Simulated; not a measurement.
# Te2Mo: a one-atom displacement scan, part 2 of 3

Aim: for Te2Mo, map the energy as atom 1 (Te) is pushed off its site.

DFT LDA, scalar-relativistic, plane waves, PAW. Earlier steps stand in the parts before.

## 8. Changing settings: dispersion d3bj, preconditioner kerker

Contents of input.yaml:

```yaml
crystal:
  lattice:
    - [3.560232814, 0.0, 0.0]
    - [-1.780116407, 3.0832520603, 0.0]
    - [0.0, 0.0, 17.52405782]
  atoms:
    - { symbol: Te, position: [0.3834583731, 0.7033607425, 0.89785545] }
    - { symbol: Te, position: [0.3333333333, 0.6666666667, 0.10214455] }
    - { symbol: Mo, position: [0.0, 0.0, 0.0] }
basis:
  ecutwfc: 420
kpoints:
  mp_grid: { grid: [12, 12, 2] }
hamiltonian:
  xc: lda
  dispersion: d3bj
scf:
  occupations: { method: gaussian, width: 0.05 }
  mixing: { preconditioner: kerker }
output:
  forces: true
  eigenvalues: true
  stress: true
```

On the command line:

```bash
> dft run input.yaml --threads 2 --pin off --max-ram 5120MiB --backend cpu --events-out ev --progress --plain --runs-dir out
```

Output (excerpt; [...] marks lines left out):

```text
Warning: the engine holds no damping parameters fitted to this dispersion correction and functional, so the run takes those fitted to pbe (hamiltonian.dispersion, under Limitations)
Warning: RAYON_NUM_THREADS=2 ignored (pool sized by the plan → 2); use --threads N
[...]
Pseudopotentials: kind: paw
Pseudopotential: Te, paw, valence charge 16, recommended cutoff 420 eV (normal), Te.paw
Pseudopotential: Mo, paw, valence charge 14, recommended cutoff 420 eV (normal), Mo.paw
Functional definition: SPW92
[...]
Crystal: 3 atoms, lattice volume = 192.363 Å³
[...]
Free energy (F): -18498.994097 eV
[...]
E sigma→0 (E₀):  -18498.994097 eV
Fermi energy:    2.034833 eV
[...]
--- Forces (eV/Å), atoms counted from 1 ---
  atom   1  Te    -0.83274615    -0.72355551     0.34842810
  atom   2  Te    -0.01927662    -0.03592410    -0.54925849
  atom   3  Mo     0.85202304     0.75948086     0.20084615
[...]
--- Stress (GPa, compression-positive) ---
       -2.663704       0.280659       1.212776
        0.280659      -3.234798       1.025168
        1.212776       1.025168      -1.354160
  P = ⅓ Tr σ = -2.4176 GPa (-24.176 kbar)
--- Band table (eV; the first three rows and the last of 148) ---
[... band rows left out ...]
[...]
```

It took 35 s on 2 threads of Arm Neoverse V2, shared host; peak memory 0.79 GiB.

```tsv
run	ending	energy change	pressure (GPa)	gap (eV)	force (eV/Å)	cycles	time
step 7	converged	0	-1.6	1.04	1.16	8	33 s
variant	converged	-391.7 meV/atom (offset of the dispersion model)	-2.4	1.04	1.16	16	35 s
```

Changing the dispersion term and mixing moves the energy by -391.7 meV/atom, and the pressure goes from -1.6 to -2.4 GPa. Mixing only sets the path, so the shift comes from the other change. The dispersion term adds attraction between atoms and pulls the pressure down.

## 9. At x = -0.120 Å

Contents of input.yaml:

```yaml
crystal:
  lattice:
    - [3.560232814, 0.0, 0.0]
    - [-1.780116407, 3.0832520603, 0.0]
    - [0.0, 0.0, 17.52405782]
  atoms:
    - { symbol: Te, position: [0.2957395535, 0.6391461098, 0.89785545] }
    - { symbol: Te, position: [0.3333333333, 0.6666666667, 0.10214455] }
    - { symbol: Mo, position: [0.0, 0.0, 0.0] }
basis:
  ecutwfc: 420
kpoints:
  mp_grid: { grid: [12, 12, 2] }
hamiltonian:
  xc: lda
scf:
  occupations: { method: gaussian, width: 0.05 }
output:
  forces: true
  stress: true
  eigenvalues: true
  write_density: true
  write_potential: true
  elf: true
  volumetric_format: npy
```

On the command line:

```bash
> dft run input.yaml --threads 2 --pin off --max-ram 5120MiB --backend cpu --events-out ev --progress --plain --runs-dir out
```

Output:

```text
Warning: RAYON_NUM_THREADS=2 ignored (pool sized by the plan → 2); use --threads N
[... 7 set-up lines as earlier in the session ...]
Crystal: 3 atoms, lattice volume = 192.363 Å³
Basis set: ecut = 420 eV, 3701 PW (Γ)
Bands: 28, of which v1, the nominal top of the filled ones, is band 23 counted from 1 (22 counted from 0)
[... 1 set-up line as earlier in the session ...]
Space group: P1 (ITA 1), of the structure as read, at distance tolerance 5.8e-5 Å
k-points: 148 of 288 (time reversal used)
[... 7 set-up lines as earlier in the session ...]
Initial density: superposition of atomic densities (neutral atoms: chi_scale 0, normalization atom), corrected by the library's trained network
[... 2 set-up lines as earlier in the session ...]
SCF iter   1: F=—  HF=-18497.862145 eV  |F-HF|=—  |Δ(HF+E_count)|=         —  Δρ=4.54e-3  dr2=1.88e-2  ethr=1.77e-3  ⟨swp⟩=9.8  Hψ=21386  notcnv=0
preconditioner: auto → Resta (q_TF=auto, 2.149 Å⁻¹)  ε∞=3.5  [insulator: Δε(μ)=1.061 eV  Ē_g=7.214 eV  σ=0.050 eV  W_gap=1.00  n_scr=28 (ndim 8)  ℏωp=11.4 eV  f_vac=0.584  D(μ)=0.00/eV (n_scr^D=0)  ε∞_Penn≈3.5  vacuum switching on, ρ_ref=3.8e-3 e/Å³]
SCF iter   2: F=—  HF=-18497.860897 eV  |F-HF|=—  |Δ(HF+E_count)|=   1.25e-3  Δρ=2.43e-3  dr2=1.06e-2  ethr=4.09e-5  ⟨swp⟩=2.1  Hψ=7108  notcnv=0  defer=88
SCF iter   3: F=—  HF=-18497.861583 eV  |F-HF|=—  |Δ(HF+E_count)|=   6.87e-4  Δρ=1.68e-3  dr2=1.08e-2  ethr=2.31e-5  ⟨swp⟩=2.0  Hψ=5607  notcnv=0  defer=88
SCF iter   4: F=—  HF=-18497.860669 eV  |F-HF|=—  |Δ(HF+E_count)|=   9.15e-4  Δρ=2.02e-4  dr2=8.39e-5  ethr=2.31e-5  ⟨swp⟩=2.0  Hψ=4257  notcnv=0  defer=88
SCF iter   5: F=—  HF=-18497.860715 eV  |F-HF|=—  |Δ(HF+E_count)|=   4.63e-5  Δρ=7.27e-5  dr2=6.38e-5  ethr=1.82e-7  ⟨swp⟩=3.8  Hψ=8655  notcnv=0  defer=89
SCF iter   6: F=—  HF=-18497.860712 eV  |F-HF|=—  |Δ(HF+E_count)|=   3.13e-6  Δρ=3.53e-5  dr2=8.33e-6  ethr=1.39e-7  ⟨swp⟩=2.0  Hψ=4494  notcnv=0  defer=89
SCF iter   7: F=—  HF=-18497.860713 eV  |F-HF|=—  |Δ(HF+E_count)|=   1.19e-6  Δρ=1.53e-5  dr2=8.36e-7  ethr=1.81e-8  ⟨swp⟩=2.0  Hψ=4380  notcnv=0  defer=89
SCF iter   8: F=-18497.860714 eV  HF=-18497.860713 eV  |F-HF|=6.37e-8  |Δ(HF+E_count)|=   5.76e-7  Δρ=4.46e-6  dr2=9.17e-8  ethr=2.17e-10  ⟨swp⟩=16.1  Hψ=33857  notcnv=0
SCF 1 converged in 8 iterations: F = -18497.860714 eV  dr2 = 9.17e-8
WARN: The output density's exchange-correlation potential varies sharply where the density is thin. Do not read a vacuum level from v_tot or v_xc, or from such a field of the output density. On a cell that repeats whose density bears no net charge and no dipole along the vacuum's axis use v_es (v_loc + v_h of the components); under efield.dipole_correction with no amplitude use v_es + v_field, which holds any external_charges[].barrier, or the levels of the report's work_function block, which leave it out; under a non-zero efield.amplitude the vacuum is tilted and has no level; on a cell that repeats and bears such a dipole with no correction it is tilted too, and efield.dipole_correction with no amplitude gives each side of its ramp a level where efield: is served; in a cell that repeats whose density bears a net charge (total_charge, or a fill off its count) it is curved and has none; of a slab under crystal.periodic whose density bears no net charge use v_es, which has a level on each side, short of where the two are joined; of another it falls or rises all the way out and has none; of a slab beside external_charges read slab_vacuum_level instead, which it has where they leave it neutral. The grid or the basis barely resolves most such structure, and the values can differ between equally converged runs; as a rule a tighter scf.convergence.dr2_threshold does not remove it. Where the density itself ripples (under the LDA too) a higher basis.ecutwfc lessens it. The files hold the spikes' plane waves up to the density's cutoff. Files: v_tot_of_output_density and the like, and their columns of v_z.tsv (output.write_potential); v_xc_of_output_density and the like, and their columns of v_comp_z.tsv (output.write_potential_components). Measured: with its Gaussian average of σ = 0.25 Å subtracted twice, the exchange-correlation potential is over 0.1 eV at 103 of the grid points where the equally averaged density (valence and model cores) is under 1e-3 e/Å³, and 0.322 eV at the most among them, at an averaged density of 2.5e-5 e/Å³. The input density's (outcome.potential() and, of a run that writes arrays, v_tot and v_xc) is over 0.1 eV, so measured, at 108 points of its own thin density, 0.310 eV at the most. See output.write_potential in the manual, Limitations
SCF converged after 8 iterations
Free energy (F): -18497.860714 eV
Harris-Foulkes:  -18497.860713 eV  (|F-HF|=6.37e-8)
Internal energy: -18497.860714 eV  (E = F + TS)
E sigma→0 (E₀):  -18497.860714 eV
Fermi energy:    2.030790 eV
--- Per-component energies (eV) ---
  E_band       = -1062.844064
  E_kinetic    = 805.904202
  E_local      = -27281.330108  (includes V_loc(G=0)·N_el)
  E_nonlocal   = -460.310757
  E_hartree    = 13612.610821
  E_xc         = -430.029635
  E_vxc        = -438.295079  (∫ρ·V_xc dr)
  E_paw        = -12110.529395  (= ΣΔE_a)
  E_vpaw       = -914.001596  (= ΣTr[D̂ρ^β])
  E_aug_tail   = -0.000357  (compensation charges beyond the density's cutoff)
  E_ewald      = 7363.994376
  E_core_change = 1.830139  (= ΣΔE_core)
  E_smearing   = -0.000000  (= −TS)
  E_closure    = -0.000000  (closes the sum)
  Σ components = -18497.860714   (vs F -18497.860714, Δ=0.00e0)
--- Forces (eV/Å), atoms counted from 1 ---
  atom   1  Te     0.48306735     0.54455175     0.31965665
  atom   2  Te     0.03629344     0.02692162    -0.41825700
  atom   3  Mo    -0.51935672    -0.57147038     0.09858979
  max |Σ_I F_I| component: 1.06e-5 eV/Å
--- Stress (GPa, compression-positive) ---
       -2.220669      -0.216826      -0.666068
       -0.216826      -1.792236      -0.771707
       -0.666068      -0.771707      -1.100604
  P = ⅓ Tr σ = -1.7045 GPa (-17.045 kbar)
--- Band table (eV; the first three rows and the last of 148) ---
  k-point 0: bands = ["-59.0143", "-34.8457", "-34.8448", "-34.8315", "-34.8311", "-34.7844", "-34.7748", "-34.7673", "-34.7667", "-34.7553", "-34.7449", "-33.2141", "-33.0868", "-33.0785", "-11.0757", "-10.1102", "-3.3888", "-0.2785", "-0.1451", "-0.0442", "0.4509", "0.7694", "1.1389", "4.3352", "4.6911", "4.7898", "4.9237", "5.8454"]
  k-point 1: bands = ["-59.0143", "-34.8457", "-34.8448", "-34.8315", "-34.8311", "-34.7844", "-34.7749", "-34.7674", "-34.7667", "-34.7553", "-34.7450", "-33.2141", "-33.0868", "-33.0785", "-11.0757", "-10.1102", "-3.3888", "-0.2785", "-0.1451", "-0.0442", "0.4509", "0.7694", "1.1389", "4.3352", "4.6911", "4.7898", "4.9237", "5.9346"]
  k-point 2: bands = ["-59.0137", "-34.8450", "-34.8434", "-34.8323", "-34.8301", "-34.7848", "-34.7754", "-34.7691", "-34.7668", "-34.7547", "-34.7443", "-33.2094", "-33.0951", "-33.0806", "-10.9826", "-10.0482", "-3.2844", "-0.4411", "-0.3088", "-0.1095", "0.5274", "0.7327", "1.1216", "4.1886", "4.2364", "4.5646", "4.7179", "6.0286"]
  k-point 147: bands = ["-59.0064", "-34.8543", "-34.8325", "-34.8244", "-34.8131", "-34.7931", "-34.7834", "-34.7803", "-34.7687", "-34.7489", "-34.7344", "-33.2137", "-33.1468", "-33.1042", "-9.1793", "-8.8810", "-3.8124", "-2.9135", "-1.7514", "-0.7619", "-0.0560", "0.7462", "1.2507", "2.8766", "3.2284", "4.7505", "5.2250", "5.4994"]
```

It took 34 s on 2 threads of Arm Neoverse V2, shared host; peak memory 0.8 GiB.

Density in a lattice plane of the grid's cell (edges 3.56 and 17.52 Å, at 0.639 of the third edge), which holds Te.

Values in e/Å³, 12 rows by 6 columns:
```
 0.47  4.55 10.24  1.23  0.26  0.16
 0.12  0.33  0.43  0.22  0.07  0.04
 0.00  0.00  0.00  0.00  0.00  0.00
 0.00  0.00  0.00  0.00  0.00  0.00
 0.00  0.00  0.00  0.00  0.00  0.00
 0.00  0.00  0.00  0.00  0.00  0.00
 0.00  0.00  0.00  0.00  0.00  0.00
 0.00  0.00  0.00  0.00  0.00  0.00
 0.00  0.00  0.00  0.00  0.00  0.00
 0.10  0.30  0.44  0.26  0.08  0.04
 0.38  2.98 10.60  1.88  0.31  0.15
 0.26  0.19  0.17  0.18  0.26  0.39
```
Columns run along the first of these edges and rows up along the second, over one cell in 6 and 12 even steps from the bottom left corner. Atoms in the plane (fractional): Te at (0.30, 0.90), Te at (0.33, 0.10).

ELF in the same plane.

Ten even steps from ' ' (0.00) to '@' (0.83):
```
**++==**==..
**..  ==**--
%%##**%%++..
++@@@@%%..  
  --==::    
            
            
            
            
            
            
            
            
            
  ::==::    
--@@@@%%::  
####**##**..
**::  --**::
++**==**==..
::::::::::::
```
Columns run along the first of these edges and rows up along the second, over one cell in 6 and 20 even steps from the bottom left corner. Atoms in the plane (fractional): Te at (0.30, 0.90), Te at (0.33, 0.10).

Both are smooth fields of the valence electrons: close to the nuclei they are not physical.

Maxima of ELF outside the ion cores: 0.86 beside Te, off the lines to its neighbours, 1.6 Å from Te; 0.65 on the Te–Mo line, 1.3 Å from Te.

## 10. At x = 0.080 Å

input.yaml: that of step 9 with these lines changed.

```diff
@@ -6,3 +6,3 @@
   atoms:
-    - { symbol: Te, position: [0.2957395535, 0.6391461098, 0.89785545] }
+    - { symbol: Te, position: [0.3583958532, 0.6850137046, 0.89785545] }
     - { symbol: Te, position: [0.3333333333, 0.6666666667, 0.10214455] }
@@ -21,5 +21 @@
   eigenvalues: true
-  write_density: true
-  write_potential: true
-  elf: true
-  volumetric_format: npy
```

On the command line:

```bash
> dft run input.yaml --threads 2 --pin off --max-ram 5120MiB --backend cpu --events-out ev --progress --plain --runs-dir out
```

Output (excerpt; [...] marks lines left out):

```text
Warning: RAYON_NUM_THREADS=2 ignored (pool sized by the plan → 2); use --threads N
[...]
[... 4 set-up lines as earlier in the session ...]
[...]
Crystal: 3 atoms, lattice volume = 192.363 Å³
Basis set: ecut = 420 eV, 3701 PW (Γ)
[...]
Fermi energy:    2.028731 eV
[...]
--- Forces (eV/Å), atoms counted from 1 ---
  atom   1  Te    -0.39080208    -0.36346220     0.37228406
  atom   2  Te    -0.01394890    -0.01811420    -0.42058785
  atom   3  Mo     0.40474987     0.38157542     0.04829689
[...]
--- Stress (GPa, compression-positive) ---
       -1.889178       0.141705       0.561833
        0.141705      -2.174722       0.514862
        0.561833       0.514862      -1.182420
  P = ⅓ Tr σ = -1.7488 GPa (-17.488 kbar)
--- Band table (eV; the first three rows and the last of 148) ---
[... band rows left out ...]
[...]
```

Wall time 23 s (2 threads of Arm Neoverse V2, shared host); peak memory 0.8 GiB.

## 11. Changed: chi_scale 0.3

input.yaml: that of step 10 with these lines changed.

```diff
@@ -17,5 +17,6 @@
   occupations: { method: gaussian, width: 0.05 }
+  initial_density: { chi_scale: 0.3 }
 output:
   forces: true
+  eigenvalues: true
   stress: true
-  eigenvalues: true
```

On the command line:

```bash
> dft run input.yaml --threads 2 --pin off --max-ram 5120MiB --backend cpu --events-out ev --progress --plain --runs-dir out
```

Output:

```text
Warning: RAYON_NUM_THREADS=2 ignored (pool sized by the plan → 2); use --threads N
[... 7 set-up lines as earlier in the session ...]
Crystal: 3 atoms, lattice volume = 192.363 Å³
Basis set: ecut = 420 eV, 3701 PW (Γ)
Bands: 28, of which v1, the nominal top of the filled ones, is band 23 counted from 1 (22 counted from 0)
[... 2 set-up lines as earlier in the session ...]
k-points: 148 of 288 (time reversal used)
[... 7 set-up lines as earlier in the session ...]
Initial density: superposition of atomic densities (chi_scale 0.3, normalization cell, long waves kept (reshape's long-wave potential 0.15 eV rms))
[... 2 set-up lines as earlier in the session ...]
SCF iter   1: F=—  HF=-18499.229284 eV  |F-HF|=—  |Δ(HF+E_count)|=         —  Δρ=4.42e-2  dr2=6.62e0  ethr=3.10e-3  ⟨swp⟩=9.7  Hψ=21207  notcnv=0
preconditioner: auto → Resta (q_TF=auto, 2.149 Å⁻¹)  ε∞=3.1  [insulator: Δε(μ)=1.165 eV  Ē_g=7.800 eV  σ=0.050 eV  W_gap=1.00  n_scr=28 (ndim 8)  ℏωp=11.4 eV  f_vac=0.575  D(μ)=0.00/eV (n_scr^D=0)  ε∞_Penn≈3.1  vacuum switching on, ρ_ref=4.4e-3 e/Å³]
SCF iter   2: F=—  HF=-18498.831105 eV  |F-HF|=—  |Δ(HF+E_count)|=   3.98e-1  Δρ=3.42e-2  dr2=8.56e0  ethr=3.10e-3  ⟨swp⟩=3.3  Hψ=10303  notcnv=0  defer=148
SCF iter   3: F=—  HF=-18497.978928 eV  |F-HF|=—  |Δ(HF+E_count)|=   8.52e-1  Δρ=1.21e-2  dr2=3.18e-1  ethr=3.10e-3  ⟨swp⟩=3.0  Hψ=6945  notcnv=0  defer=148
SCF iter   4: F=—  HF=-18497.892556 eV  |F-HF|=—  |Δ(HF+E_count)|=   8.64e-2  Δρ=3.91e-3  dr2=6.53e-2  ethr=6.92e-4  ⟨swp⟩=2.3  Hψ=6772  notcnv=0
automatic band count: iteration 4 solves 27 bands in place of 28: the levels show a gap, and the empty bands left out lie too high to hold charge; the band table lists the bands solved (type scf.n_extra_bands for more)
SCF iter   5: F=—  HF=-18497.884344 eV  |F-HF|=—  |Δ(HF+E_count)|=   8.21e-3  Δρ=6.30e-4  dr2=1.04e-3  ethr=1.42e-4  ⟨swp⟩=2.0  Hψ=5614  notcnv=0
SCF iter   6: F=—  HF=-18497.884127 eV  |F-HF|=—  |Δ(HF+E_count)|=   2.17e-4  Δρ=1.73e-4  dr2=3.00e-4  ethr=2.26e-6  ⟨swp⟩=2.8  Hψ=5758  notcnv=0
SCF iter   7: F=—  HF=-18497.884129 eV  |F-HF|=—  |Δ(HF+E_count)|=   2.28e-6  Δρ=1.07e-4  dr2=2.06e-4  ethr=6.53e-7  ⟨swp⟩=2.0  Hψ=4866  notcnv=0
SCF iter   8: F=—  HF=-18497.884118 eV  |F-HF|=—  |Δ(HF+E_count)|=   1.10e-5  Δρ=5.19e-5  dr2=4.13e-5  ethr=4.48e-7  ⟨swp⟩=1.4  Hψ=4055  notcnv=0
SCF iter   9: F=—  HF=-18497.884144 eV  |F-HF|=—  |Δ(HF+E_count)|=   2.56e-5  Δρ=1.43e-5  dr2=3.11e-6  ethr=8.97e-8  ⟨swp⟩=1.9  Hψ=4520  notcnv=0
SCF iter  10: F=-18497.884144 eV  HF=-18497.884144 eV  |F-HF|=4.73e-8  |Δ(HF+E_count)|=   3.47e-8  Δρ=2.75e-6  dr2=7.59e-8  ethr=2.17e-10  ⟨swp⟩=6.2  Hψ=19324  notcnv=0
SCF 1 converged in 10 iterations: F = -18497.884144 eV  dr2 = 7.59e-8
SCF converged after 10 iterations
Free energy (F): -18497.884144 eV
Harris-Foulkes:  -18497.884144 eV  (|F-HF|=4.73e-8)
Internal energy: -18497.884144 eV  (E = F + TS)
E sigma→0 (E₀):  -18497.884144 eV
Fermi energy:    2.028621 eV
--- Per-component energies (eV) ---
  E_band       = -1062.805924
  E_kinetic    = 805.849264
  E_local      = -27280.583367  (includes V_loc(G=0)·N_el)
  E_nonlocal   = -460.328640
  E_hartree    = 13612.279473
  E_xc         = -430.018525
  E_vxc        = -438.281079  (∫ρ·V_xc dr)
  E_paw        = -12110.522966  (= ΣΔE_a)
  E_vpaw       = -913.995222  (= ΣTr[D̂ρ^β])
  E_aug_tail   = -0.000355  (compensation charges beyond the density's cutoff)
  E_ewald      = 7363.610834
  E_core_change = 1.830139  (= ΣΔE_core)
  E_smearing   = -0.000000  (= −TS)
  E_closure    = 0.000000  (closes the sum)
  Σ components = -18497.884144   (vs F -18497.884144, Δ=0.00e0)
--- Forces (eV/Å), atoms counted from 1 ---
  atom   1  Te    -0.39080134    -0.36346171     0.37232408
  atom   2  Te    -0.01394895    -0.01811412    -0.42060639
  atom   3  Mo     0.40474736     0.38157339     0.04822118
  max |Σ_I F_I| component: 6.11e-5 eV/Å
--- Stress (GPa, compression-positive) ---
       -1.889285       0.141704       0.561832
        0.141704      -2.174826       0.514861
        0.561832       0.514861      -1.182501
  P = ⅓ Tr σ = -1.7489 GPa (-17.489 kbar)
--- Band table (eV; the first three rows and the last of 148) ---
  k-point 0: bands = ["-59.0158", "-34.8431", "-34.8425", "-34.8299", "-34.8297", "-34.7807", "-34.7738", "-34.7661", "-34.7648", "-34.7538", "-34.7438", "-33.2147", "-33.0868", "-33.0816", "-11.0744", "-10.1087", "-3.3885", "-0.2210", "-0.1876", "-0.0586", "0.5051", "0.7205", "1.1331", "4.4135", "4.6695", "4.7736", "4.9016"]
  k-point 1: bands = ["-59.0158", "-34.8431", "-34.8425", "-34.8299", "-34.8297", "-34.7807", "-34.7738", "-34.7661", "-34.7648", "-34.7538", "-34.7438", "-33.2147", "-33.0868", "-33.0816", "-11.0744", "-10.1087", "-3.3885", "-0.2210", "-0.1876", "-0.0586", "0.5051", "0.7205", "1.1331", "4.4135", "4.6695", "4.7736", "4.9016"]
  k-point 2: bands = ["-59.0153", "-34.8422", "-34.8413", "-34.8310", "-34.8284", "-34.7812", "-34.7742", "-34.7671", "-34.7655", "-34.7532", "-34.7431", "-33.2103", "-33.0918", "-33.0867", "-10.9823", "-10.0451", "-3.2863", "-0.4237", "-0.3041", "-0.0676", "0.4079", "0.7936", "1.1230", "4.0665", "4.3238", "4.5951", "4.7383"]
  k-point 147: bands = ["-59.0080", "-34.8524", "-34.8301", "-34.8222", "-34.8114", "-34.7890", "-34.7828", "-34.7787", "-34.7673", "-34.7471", "-34.7332", "-33.2112", "-33.1493", "-33.1076", "-9.1906", "-8.8617", "-3.7972", "-2.9325", "-1.7751", "-0.7907", "-0.0150", "0.8007", "1.2041", "2.8954", "3.2351", "4.7436", "5.2127"]
```

It took 27 s on 2 threads of Arm Neoverse V2, shared host; peak memory 0.78 GiB.

```tsv
run	ending	energy change	pressure (GPa)	gap (eV)	force (eV/Å)	cycles	time
step 10	converged	0	-1.7	1.04	0.65	9	23 s
variant	converged	0.0 meV/atom	-1.7	1.04	0.65	10	27 s
```

The changed start doesn't alter the result here (within 0.5 meV/atom). Cost: 10 SCF cycles against 9.

## 12. Point x = -0.040 Å

input.yaml: that of step 10 with these lines changed.

```diff
@@ -6,3 +6,3 @@
   atoms:
-    - { symbol: Te, position: [0.3583958532, 0.6850137046, 0.89785545] }
+    - { symbol: Te, position: [0.3208020734, 0.6574931477, 0.89785545] }
     - { symbol: Te, position: [0.3333333333, 0.6666666667, 0.10214455] }
```

On the command line:

```bash
> dft run input.yaml --threads 2 --pin off --max-ram 5120MiB --backend cpu --events-out ev --progress --plain --runs-dir out
```

Output (excerpt; [...] marks lines left out):

```text
[...]
SCF converged after 9 iterations
Free energy (F): -18497.900150 eV
[...]
E sigma→0 (E₀):  -18497.900150 eV
Fermi energy:    2.027200 eV
[...]
--- Forces (eV/Å), atoms counted from 1 ---
  atom   1  Te     0.17502147     0.18185532     0.41052211
  atom   2  Te     0.01014550     0.00910413    -0.42196262
  atom   3  Mo    -0.18516598    -0.19095912     0.01149892
[...]
--- Stress (GPa, compression-positive) ---
       -2.121000      -0.071536      -0.245805
       -0.071536      -1.978430      -0.257547
       -0.245805      -0.257547      -1.241493
  P = ⅓ Tr σ = -1.7803 GPa (-17.803 kbar)
--- Band table (eV; the first three rows and the last of 148) ---
  k-point 0: bands = ["-59.0169", "-34.8417", "-34.8415", "-34.8290", "-34.8288", "-34.7774", "-34.7745", "-34.7650", "-34.7643", "-34.7529", "-34.7431", "-33.2151", "-33.0867", "-33.0840", "-11.0738", "-10.1081", "-3.3886", "-0.2037", "-0.1646", "-0.0975", "0.5589", "0.6669", "1.1309", [...]
[...]
```

Wall time 24 s (2 threads of Arm Neoverse V2, shared host); peak memory 0.8 GiB.

[end of part 2 of 3]
